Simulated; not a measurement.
# LiNbO3: the cost of one run

Method: DFT r2SCAN, scalar-relativistic, plane waves, PAW.

## (1) The structure to begin with

Symmetry: C2/c, No. 15, monoclinic system. Conventional cell: a = 5.592 Å, b = 8.769 Å, c = 9.816 Å, α = 90.00°, β = 93.44°, γ = 90.00°. Li (site symmetry 2) is surrounded by 4 O at 1.98 to 2.07 Å. Li (site symmetry 2) is surrounded by 6 O at 2.05 to 2.27 Å. Nb (site symmetry 1) has 6 O at 1.88 to 2.10 Å in its first shell of neighbours. O (site symmetry 1) has 2 Nb at 1.88 to 2.10 Å and 1 Li at 2.15 Å in its first shell of neighbours. O (site symmetry 1) has 2 Nb at 1.98 to 2.00 Å and 2 Li at 2.07 to 2.27 Å in its first shell of neighbours. O (site symmetry 1) has 2 Nb at 1.94 to 2.09 Å and 2 Li at 1.98 to 2.05 Å in its first shell of neighbours.

Coordinates:

```cif
data_structure
_symmetry_space_group_name_H-M 'C2/c'
_symmetry_Int_Tables_number 15
_cell_length_a 5.5917
_cell_length_b 8.7686
_cell_length_c 9.8164
_cell_angle_alpha 90.000
_cell_angle_beta 93.442
_cell_angle_gamma 90.000
_cell_volume 480.44
loop_
_atom_site_label
_atom_site_type_symbol
_atom_site_symmetry_multiplicity
_atom_site_Wyckoff_symbol
_atom_site_fract_x
_atom_site_fract_y
_atom_site_fract_z
_atom_site_occupancy
Li1 Li 4 e 0.50000 0.86912 0.75000 1
Li2 Li 4 e 0.50000 0.74852 0.25000 1
Nb1 Nb 8 f 0.74926 0.92679 0.48645 1
O1 O 8 f 0.07905 0.92124 0.60068 1
O2 O 8 f 0.56159 0.95445 0.11720 1
O3 O 8 f 0.30596 0.24935 0.37550 1
```

It goes back to an entry of the Materials Project, which need not be the stable form.

It is the result of an earlier relaxation at this level (volume 12.01 Å³/atom; gap on the mesh: 4.08 eV).

## (2) Band edges anywhere in the zone

Input file input.yaml:

```yaml
crystal:
  lattice:
    - [2.7958531247, -4.3842792305, 0.0052979392]
    - [2.7958531247, 4.3842792305, 0.0052979392]
    - [-0.6079335973, 0.0, 9.797531435]
  atoms:
    - { symbol: Li, position: [0.6308759, 0.3691241, 0.75] }
    - { symbol: Li, position: [0.7514802862, 0.2485197138, 0.25] }
    - { symbol: Li, position: [0.2485197138, 0.7514802862, 0.75] }
    - { symbol: Li, position: [0.3691241, 0.6308759, 0.25] }
    - { symbol: Nb, position: [0.8224776243, 0.6760502491, 0.4864516499] }
    - { symbol: Nb, position: [0.3239497509, 0.1775223757, 0.0135483501] }
    - { symbol: Nb, position: [0.1775223757, 0.3239497509, 0.5135483501] }
    - { symbol: Nb, position: [0.6760502491, 0.8224776243, 0.9864516499] }
    - { symbol: O, position: [0.1578128315, 0.0002875286, 0.6006770224] }
    - { symbol: O, position: [0.9997124714, 0.8421871685, 0.8993229776] }
    - { symbol: O, position: [0.6071312264, 0.5160402069, 0.1172004662] }
    - { symbol: O, position: [0.4839597931, 0.3928687736, 0.3827995338] }
    - { symbol: O, position: [0.0566184447, 0.5553107015, 0.3754961462] }
    - { symbol: O, position: [0.9433815553, 0.4446892985, 0.6245038538] }
    - { symbol: O, position: [0.5553107015, 0.0566184447, 0.8754961462] }
    - { symbol: O, position: [0.4446892985, 0.9433815553, 0.1245038538] }
    - { symbol: O, position: [0.0002875286, 0.1578128315, 0.1006770224] }
    - { symbol: O, position: [0.8421871685, 0.9997124714, 0.3993229776] }
    - { symbol: O, position: [0.5160402069, 0.6071312264, 0.6172004662] }
    - { symbol: O, position: [0.3928687736, 0.4839597931, 0.8827995338] }
basis:
  ecutwfc: 500
kpoints:
  mp_grid: { grid: [6, 6, 4] }
  band_path: { path: [VBM, CBM], npoints: 2 }
hamiltonian:
  xc: r2scan
scf:
  occupations: { method: gaussian, width: 0.02 }
output:
  forces: false
  stress: false
  eigenvalues: true
checkpoint:
  read: start.run
  write: ck
  compress: false
  write_wavefunctions: false
  write_every: 100000
```

On the command line:

```bash
$ dft run input.yaml --threads 4 --pin off --max-ram 10240MiB --backend cpu --events-out ev --progress --plain --runs-dir out
```

**Question.** How long does this run take on 4 threads of Intel Xeon at 2.50GHz (Skylake/Cascade Lake), shared host, and how much memory does it need?

About 3.4 min, with a peak of 1.9 GiB.
